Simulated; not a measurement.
# Sb: response to strain

Sb is deformed so: zz strain of -2 %. What stress and forces result, by LAPW, PAW and all-electron datasets made for the crystal?

Method: DFT PBEsol, scalar-relativistic.

**1. The system as given**

The structure is cubic, space group Pm-3m (No. 221). The conventional cell has a = 3.160 Å, b = 3.160 Å, c = 3.160 Å, α = 90.00°, β = 90.00°, γ = 90.00°. Sb (site symmetry m-3m) is surrounded by 6 Sb at 3.16 Å.

Structure file:

```
Sb
1.0
     3.16000    0.00000    0.00000
     0.00000    3.16000    0.00000
     0.00000    0.00000    3.16000
Sb
1
Cartesian
  0.0000 0.0000 0.0000
```

**2. After the deformation**

Space group Pm-3m before, P4/mmm after.

**3. LAPW, all electrons**

Input file input.yaml:

```yaml
crystal:
  lattice:
    - [3.16, 0.0, 0.0]
    - [0.0, 3.16, 0.0]
    - [0.0, 0.0, 3.0968]
  atoms:
    - { symbol: Sb, position: [0.0, 0.0, 0.0] }
kpoints:
  mp_grid: { grid: [13, 13, 13] }
  band_path:
    path:
      - [0.0, 0.0, 0.0]
      - [0.0, 0.5, 0.0]
      - [0.5, 0.5, 0.0]
      - [0.0, 0.0, 0.0]
      - [0.0, 0.0, 0.5]
      - [0.0, 0.5, 0.5]
      - [0.5, 0.5, 0.5]
      - [0.0, 0.0, 0.5]
      - [0.0, 0.5, 0.0]
    npoints: 5
scf:
  occupations: { method: fermi_dirac, width: 0.05 }
hamiltonian:
  xc: pbesol
  pseudopotentials: { kind: all_electron, lapw: { basis_error: 0.001 } }
output:
  forces: true
  stress: true
  eigenvalues: true
```

Command:

```sh
$ dft run input.yaml --threads 1 --pin off --max-ram 3072MiB --backend cpu --events-out ev --progress --plain --runs-dir out
```

Log (excerpt; [...] marks lines left out):

```text
LAPW: plane waves up to 7.149 Å⁻¹, error target 1.0e-3 eV per atom; small_component_spin mean_spin; Sb in spheres of 1.548 Å, 23 of its electrons in bands, Dirac shells []
[...]
Pseudopotentials: kind: all_electron
Pseudopotential: Sb, LAPW, valence charge 23, Koelling and Harmon's equation, gaussian nucleus
Functional definition: PBEsol
[...]
Crystal: 1 atoms, lattice volume = 30.923 Å³
Basis set: ecut = 194.70804432561306 eV, 179 PW (Γ), exchange–correlation at level 2
Bands: 16, of which v1, the nominal top of the filled ones, is band 12 counted from 1 (11 counted from 0)
Symmetry: 16 space group operations
Space group: P4/mmm (ITA 123), of the structure as read, at distance tolerance 3.1e-5 Å
k-points: 196 of 2197
[...]
SCF iter   1: F=—  HF=-176291.769539 eV  |F-HF|=—  |Δ(HF+E_count)|=         —  Δρ=8.61e-3  dr2=1.51e-2  ethr=6.53e-5  ⟨swp⟩=3.2  Hψ=21912  notcnv=0
[...]
SCF iter   6: F=-176291.765674 eV  HF=-176291.765674 eV  |F-HF|=7.28e-10  |Δ(HF+E_count)|=   3.99e-7  Δρ=1.22e-6  dr2=3.97e-10  ethr=8.70e-10  ⟨swp⟩=3.0  Hψ=9205  notcnv=0
[...]
NSCF: frozen V_eff on 41 k-points
SCF converged after 6 iterations
Free energy (F): -176291.765674 eV
[...]
E sigma→0 (E₀):  -176291.764213 eV
Entropy (-TS):   -0.002922 eV (-2.922 meV/atom)
Fermi energy:    11.902437 eV
[...]
--- Forces (eV/Å), atoms counted from 1 ---
  atom   1  Sb     0.00000000     0.00000000     0.00000000
[...]
--- Stress (GPa, compression-positive) ---
       -4.994369       0.000000       0.000000
        0.000000      -4.994369       0.000000
        0.000000       0.000000      -2.011248
  P = ⅓ Tr σ = -4.0000 GPa (-40.000 kbar)
--- Band table (eV; the first three rows and the last of 196) ---
  k-point 0: bands = ["-132.1764", "-85.1991", "-85.1991", "-85.1989", "-17.2213", "-17.2023", "-17.0563", "-17.0533", "-17.0533", "-0.2803", "14.8361", "14.8361", "15.3896", "18.8056", "18.9826", "19.8834"]
[...]
```

Wall time 13 s (1 thread of Arm Neoverse V2, shared host); peak memory 0.33 GiB.

Read from it: pressure -4.00 GPa; no gap.

**4. PAW with frozen cores**

Input file input.yaml:

```yaml
crystal:
  lattice:
    - [3.16, 0.0, 0.0]
    - [0.0, 3.16, 0.0]
    - [0.0, 0.0, 3.0968]
  atoms:
    - { symbol: Sb, position: [0.0, 0.0, 0.0] }
kpoints:
  mp_grid: { grid: [13, 13, 13] }
scf:
  occupations: { method: fermi_dirac, width: 0.05 }
hamiltonian:
  xc: pbesol
  pseudopotentials: { kind: paw }
output:
  forces: true
  stress: true
  eigenvalues: true
  efg: { contact_densities: true }
  write_density: true
  write_potential: true
  elf: true
  volumetric_format: npy
```

Command:

```sh
$ dft run input.yaml --threads 1 --pin off --max-ram 3072MiB --backend cpu --events-out ev --progress --plain --runs-dir out
```

Log (excerpt; [...] marks lines left out):

```text
Sb: output.efg is read without spin–orbit coupling, which moves field gradients at and beside such atoms by some per cent and up to a factor of two; PAW files take it under magnetization.noncollinear and magnetization.spin_orbit
[...]
Pseudopotentials: kind: paw
Pseudopotential: Sb, paw, valence charge 15, recommended cutoff 420 eV (normal)
[... 1 set-up line as earlier in the session ...]
[...]
Crystal: 1 atoms, lattice volume = 30.923 Å³
Basis set: ecut = 420 eV, 611 PW (Γ), exchange–correlation on 48×48×48 points (8 copies of the dense FFT grid, shifted against one another)
Bands: 12, of which v1, the nominal top of the filled ones, is band 8 counted from 1 (7 counted from 0)
[... 2 set-up lines as earlier in the session ...]
k-points: 196 of 2197
[...]
SCF converged after 7 iterations
Free energy (F): -6408.038064 eV
[...]
E sigma→0 (E₀):  -6408.036603 eV
Entropy (-TS):   -0.002923 eV (-2.923 meV/atom)
Fermi energy:    9.325336 eV
[...]
--- Forces (eV/Å), atoms counted from 1 ---
  atom   1  Sb     0.00000000     0.00000000     0.00000000
[...]
--- Stress (GPa, compression-positive) ---
       -5.007597       0.000000       0.000000
        0.000000      -5.007597       0.000000
        0.000000       0.000000      -2.026071
  P = ⅓ Tr σ = -4.0138 GPa (-40.138 kbar)
--- PAW observables at the nuclei: V_zz in 10²¹ V/m², potentials from the cell's mean, atoms counted from 1 ---
  atom   1  Sb V_zz =    -0.804813   η = 0.0000   by run symmetry: allowed
            electrostatic potential = -8409.052525 V   contact ρ = 1348197.152029 e/Å³
--- Band table (eV; the first three rows and the last of 196) ---
  k-point 0: bands = ["-19.7992", "-19.7801", "-19.6343", "-19.6314", "-19.6314", "-2.8577", "12.2609", "12.2609", "12.8147", "16.2236", "16.3996", "17.2962"]
[...]
```

It took 6.7 s on 1 thread of Arm Neoverse V2, shared host; peak memory 0.38 GiB.

This run gives: pressure -4.01 GPa; no gap; Vzz Sb -0.80 (η = 0.00) (10²¹ V/m²).

Density in a lattice plane of the grid's cell (edges 3.16 and 3.10 Å, at 0.000 of the third edge), which holds Sb.

Ten even steps from ' ' (0.06 e/Å³) to '@' (23.08 e/Å³):
```
%%##++--..                              ..--++##
++==--::..                              ..::--==
--::::..                                  ..::::
....                                          ..
                                                
                                                
                                                
                                                
                                                
                                                
                                                
                                                
                                                
                                                
                                                
....                                          ..
--::::..                                  ..::::
++==--::..                              ..::--==
%%##++--..                              ..--++##
@@%%**--::..                          ..::--**%%
```
Columns run along the first of these edges and rows up along the second, over one cell in 24 and 20 even steps from the bottom left corner. Atoms in the plane (fractional): Sb at (0.00, 0.00).

ELF in the same plane.

Ten even steps from '0' (0.00) to '9' (0.55):
```
000023667899999876632000
000134667899999876643100
011245678898889887654211
233456778887778887765433
556667788876667888776665
666777887765456778877766
778888876543334567888887
999988765432223456788999
999987654322122345678999
999987653221112235678999
999987654322122345678999
999988765432223456788999
778888876543334567888887
666777887765456778877766
556667788876667888776665
233456778887778887765433
011245678898889887654211
000134667899999876643100
000023667899999876632000
000013567899999876531000
```
Columns run along the first of these edges and rows up along the second, over one cell in 24 and 20 even steps from the bottom left corner. Atoms in the plane (fractional): Sb at (0.00, 0.00).

Both are smooth fields of the valence electrons: close to the nuclei they are not physical.

Maxima of ELF outside the ion cores: 0.55 on the Sb–Sb line, 1.4 Å from Sb.

**5. Datasets made for this crystal**

input.yaml, as its differences from that of step 4:

```diff
@@ -13,3 +13,3 @@
   xc: pbesol
-  pseudopotentials: { kind: paw }
+  pseudopotentials: { kind: all_electron, datasets: crystal }
 output:
@@ -19,5 +19 @@
   efg: { contact_densities: true }
-  write_density: true
-  write_potential: true
-  elf: true
-  volumetric_format: npy
```

Command:

```sh
$ dft run input.yaml --threads 1 --pin off --max-ram 3072MiB --backend cpu --events-out ev --progress --plain --runs-dir out
```

Log (excerpt; [...] marks lines left out):

```text
[...]
Sb: output.efg is read without spin–orbit coupling, which moves field gradients at and beside such atoms by some per cent and up to a factor of two; PAW files take it under magnetization.noncollinear and magnetization.spin_orbit
[...]
[... 1 set-up line as earlier in the session ...]
Pseudopotential: Sb, paw, valence charge 15, recommended cutoff 140 eV (normal), Koelling and Harmon's equation, gaussian nucleus
[... 1 set-up line as earlier in the session ...]
[...]
Crystal: 1 atoms, lattice volume = 30.923 Å³
Basis set: ecut = 140 eV, 121 PW (Γ), exchange–correlation on 30×30×30 points (8 copies of the dense FFT grid, shifted against one another)
Bands: 7, of which v1, the nominal top of the filled ones, is band 3 counted from 1 (2 counted from 0)
[... 2 set-up lines as earlier in the session ...]
k-points: 196 of 2197
[...]
Fermi energy:    11.902500 eV
[...]
  The terms above E_closure are by the made datasets' own strengths, without shells solved beside the bands.
--- Forces (eV/Å), atoms counted from 1 ---
  atom   1  Sb    -0.00000000    -0.00000000     0.00000000
[...]
--- Stress (GPa, compression-positive) ---
       -4.996541       0.000000       0.000000
        0.000000      -4.996541       0.000000
        0.000000       0.000000      -2.013516
  P = ⅓ Tr σ = -4.0022 GPa (-40.022 kbar)
  It holds what live shells' own plane waves past their cutoff add
--- PAW observables at the nuclei: V_zz in 10²¹ V/m², potentials from the cell's mean, atoms counted from 1 ---
  atom   1  Sb V_zz =    -0.839993   η = 0.0000   by run symmetry: allowed
            electrostatic potential = -8407.106980 V   contact ρ = 1348069.176593 e/Å³
--- Band table (eV; the first three rows and the last of 196) ---
  k-point 0: bands = ["-0.2803", "14.8362", "14.8362", "15.3897", "18.8055"]
[...]
```

Run time: 4.8 s. Hardware: 1 thread of Arm Neoverse V2, shared host; peak memory 0.35 GiB.

Read from it: pressure -4.00 GPa; no gap; Vzz Sb -0.84 (η = 0.00) (10²¹ V/m²).

**6. Stress and forces compared**

Stress (GPa, compression positive):

| method | xx | yy | zz | yz | xz | xy |
| --- | --- | --- | --- | --- | --- | --- |
| LAPW | -4.99 | -4.99 | -2.01 | 0.00 | 0.00 | 0.00 |
| PAW | -5.01 | -5.01 | -2.03 | 0.00 | 0.00 | 0.00 |
| crystal datasets | -5.00 | -5.00 | -2.01 | 0.00 | 0.00 | 0.00 |

| method | pressure (GPa) | Vzz Sb (10²¹ V/m²) | SCF cycles, all passes |
| --- | --- | --- | --- |
| LAPW | -4.00 | – | 6 |
| PAW | -4.01 | -0.80 | 7 |
| crystal datasets | -4.00 | -0.84 | 6 |

**7. What came out**

| quantity | value |
| --- | --- |
| pressure | LAPW -4.00, PAW -4.01, crystal datasets -4.00 GPa |
| largest shear or deviatoric stress (LAPW) | 1.99 GPa |

**Reading.** The largest part of the stress beyond the pressure is 1.99 GPa in size, in the zz component. No run of the undeformed cell stands beside it, so the pressure holds what the given cell had before the change. PAW: stress within 0.01 GPa of LAPW. Crystal datasets: stress within 0.01 GPa of LAPW. Spin-orbit coupling is left out, though the cell holds Sb; in elements this heavy it can shift bands and gaps by tenths of an eV.
